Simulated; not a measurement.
# Ta2C: a test of stability by relaxation

The task, for Ta2C: break the symmetry and see whether a relaxation comes back and disturb the structure and relax it again.

Computed with an electronic-structure code (DFT PBE, scalar-relativistic, plane waves, PAW, unless a step's input says otherwise).

1 further run of the same task is left out (set aside as unsound or not needed).

### 1 The system as given

The structure is trigonal, space group P-3m1 (No. 164). The conventional cell has a = 3.122 Å, b = 3.122 Å, c = 4.961 Å, α = 90.00°, β = 90.00°, γ = 120.00°. Ta (site symmetry 3m) has 3 C at 2.20 Å as nearest neighbours. Around C (site symmetry -3m) lie 6 Ta at 2.20 Å.

Coordinates:

```cif
data_structure
_symmetry_space_group_name_H-M 'P 1'
_symmetry_Int_Tables_number 1
_cell_length_a 3.1223
_cell_length_b 3.1223
_cell_length_c 4.9610
_cell_angle_alpha 90.000
_cell_angle_beta 90.000
_cell_angle_gamma 120.000
_cell_volume 41.88
loop_
_atom_site_label
_atom_site_type_symbol
_atom_site_fract_x
_atom_site_fract_y
_atom_site_fract_z
_atom_site_occupancy
Ta1 Ta 0.33333 0.66667 0.25270 1
Ta2 Ta 0.66667 0.33333 0.74730 1
C1 C 0.00000 0.00000 0.00000 1
```

It is the result of an earlier relaxation at this level (volume 13.96 Å³/atom; gap on the mesh: none (metal)).

### 2 The undisturbed cell

The input, input.yaml:

```yaml
crystal:
  lattice:
    - [3.1222583856, 0.0, 0.0]
    - [-1.5611291928, 2.7039550791, 0.0]
    - [0.0, 0.0, 4.961027497]
  atoms:
    - { symbol: Ta, position: [0.3333333333, 0.6666666667, 0.2527015668] }
    - { symbol: Ta, position: [0.6666666667, 0.3333333333, 0.7472984332] }
    - { symbol: C, position: [0.0, 0.0, 0.0] }
basis:
  ecutwfc: 420
kpoints:
  mp_grid: { grid: [12, 12, 8] }
hamiltonian:
  xc: pbe
scf:
  occupations: { method: gaussian, width: 0.15 }
output:
  forces: true
  stress: true
  eigenvalues: true
```

The run is started by

```bash
$ dft run input.yaml --threads 1 --pin off --max-ram 2560MiB --backend cpu --events-out ev --progress --plain --runs-dir out
```

Standard output, shortened:

```text
Warning: RAYON_NUM_THREADS=1 ignored (pool sized by the plan → 1); use --threads N
[...]
Pseudopotentials: kind: paw
Pseudopotential: Ta, paw, valence charge 13, recommended cutoff 420 eV (normal), Ta.paw
Pseudopotential: C, paw, valence charge 4, recommended cutoff 420 eV (normal), C.paw
Functional definition: PBE
[...]
Crystal: 3 atoms, lattice volume = 41.883 Å³
Basis set: ecut = 420 eV, 809 PW (Γ), exchange–correlation on 48×48×72 points (8 copies of the dense FFT grid, shifted against one another)
Bands: 19, of which v1, the nominal top of the filled ones, is band 15 counted from 1 (14 counted from 0)
Symmetry: 12 space group operations
Space group: P-3m1 (ITA 164), of the structure as read, at distance tolerance 3.5e-5 Å
[...]
Free energy (F): -20117.299917 eV
[...]
E sigma→0 (E₀):  -20117.296369 eV
Entropy (-TS):   -0.007096 eV (-2.365 meV/atom)
Fermi energy:    18.269717 eV
[...]
--- Forces (eV/Å), atoms counted from 1 ---
  atom   1  Ta    -0.00000000     0.00000000    -0.02390503
  atom   2  Ta    -0.00000000    -0.00000000     0.02390503
  atom   3  C      0.00000000     0.00000000     0.00000000
[...]
--- Stress (GPa, compression-positive) ---
       -0.021838       0.000000       0.000000
       -0.000000      -0.021838       0.000000
        0.000000       0.000000       0.042710
  P = ⅓ Tr σ = -0.0003 GPa (-0.003 kbar)
--- Band table (eV; the first three rows and the last of 131) ---
  k-point 0: bands = ["-49.6283", "-49.5646", "-16.5812", "-15.9384", "-15.9384", "-15.8312", "-15.8312", "-15.7472", "5.3048", "11.4888", "14.6908", "14.6908", "15.1505", "18.2594", "18.7544", "18.7544", "19.3506", "19.3506", "20.5647"]
[...]
```

It took 3.1 s on 1 thread of Intel Xeon Platinum 8488C (Sapphire Rapids), shared host; peak memory 0.43 GiB.

Reference values: F = -20117.2999 eV; pressure 0.00 GPa; largest force 0.024 eV/Å; gap on the mesh none (metal).

### 3 The disturbance

All atoms moved at random, sigma 0.05 Å a component. Displacements in the unstrained cell, with the mean shift removed:

```csv
atom,ux (Å),uy (Å),uz (Å)
Ta1,0.012,0.025,-0.017
Ta2,-0.040,-0.037,0.030
C3,0.028,0.012,-0.013
```

### 4 The disturbed cell, one point

The input, input.yaml:

```yaml
crystal:
  lattice:
    - [3.1222583856, 0.0, 0.0]
    - [-1.5611291928, 2.7039550791, 0.0]
    - [0.0, 0.0, 4.961027497]
  atoms:
    - { symbol: Ta, position: [0.341878406, 0.67579783, 0.2492955238] }
    - { symbol: Ta, position: [0.6469321512, 0.3195935907, 0.7533074782] }
    - { symbol: C, position: [0.0111894428, 0.0046085793, -0.002603002] }
basis:
  ecutwfc: 420
kpoints:
  mp_grid: { grid: [12, 12, 8] }
hamiltonian:
  xc: pbe
scf:
  occupations: { method: gaussian, width: 0.15 }
output:
  forces: true
  stress: true
  eigenvalues: true
```

The run is started by

```bash
$ dft run input.yaml --threads 1 --pin off --max-ram 2560MiB --backend cpu --events-out ev --progress --plain --runs-dir out
```

Standard output, shortened:

```text
Warning: RAYON_NUM_THREADS=1 ignored (pool sized by the plan → 1); use --threads N
[...]
[... 4 set-up lines as earlier in the session ...]
[...]
Crystal: 3 atoms, lattice volume = 41.883 Å³
[...]
--- Stress (GPa, compression-positive) ---
        2.183202       0.613453      -2.172549
        0.613453       1.385289      -2.185210
       -2.172549      -2.185210       2.852053
  P = ⅓ Tr σ = 2.1402 GPa (21.402 kbar)
--- Band table (eV; the first three rows and the last of 580) ---
  k-point 0: bands = ["-49.6325", "-49.5641", "-16.5979", "-15.9587", "-15.9355", "-15.8531", "-15.8277", "-15.7513", "5.2501", "11.4052", "14.4527", "14.5062", "15.2066", "18.1517", "18.6867", "18.7951", "19.1625", "19.5129", "20.4535"]
[...]
```

It took 23 s on 1 thread of Intel Xeon Platinum 8488C (Sapphire Rapids), shared host; peak memory 0.76 GiB.

(Part 1 of 3 ends here.)
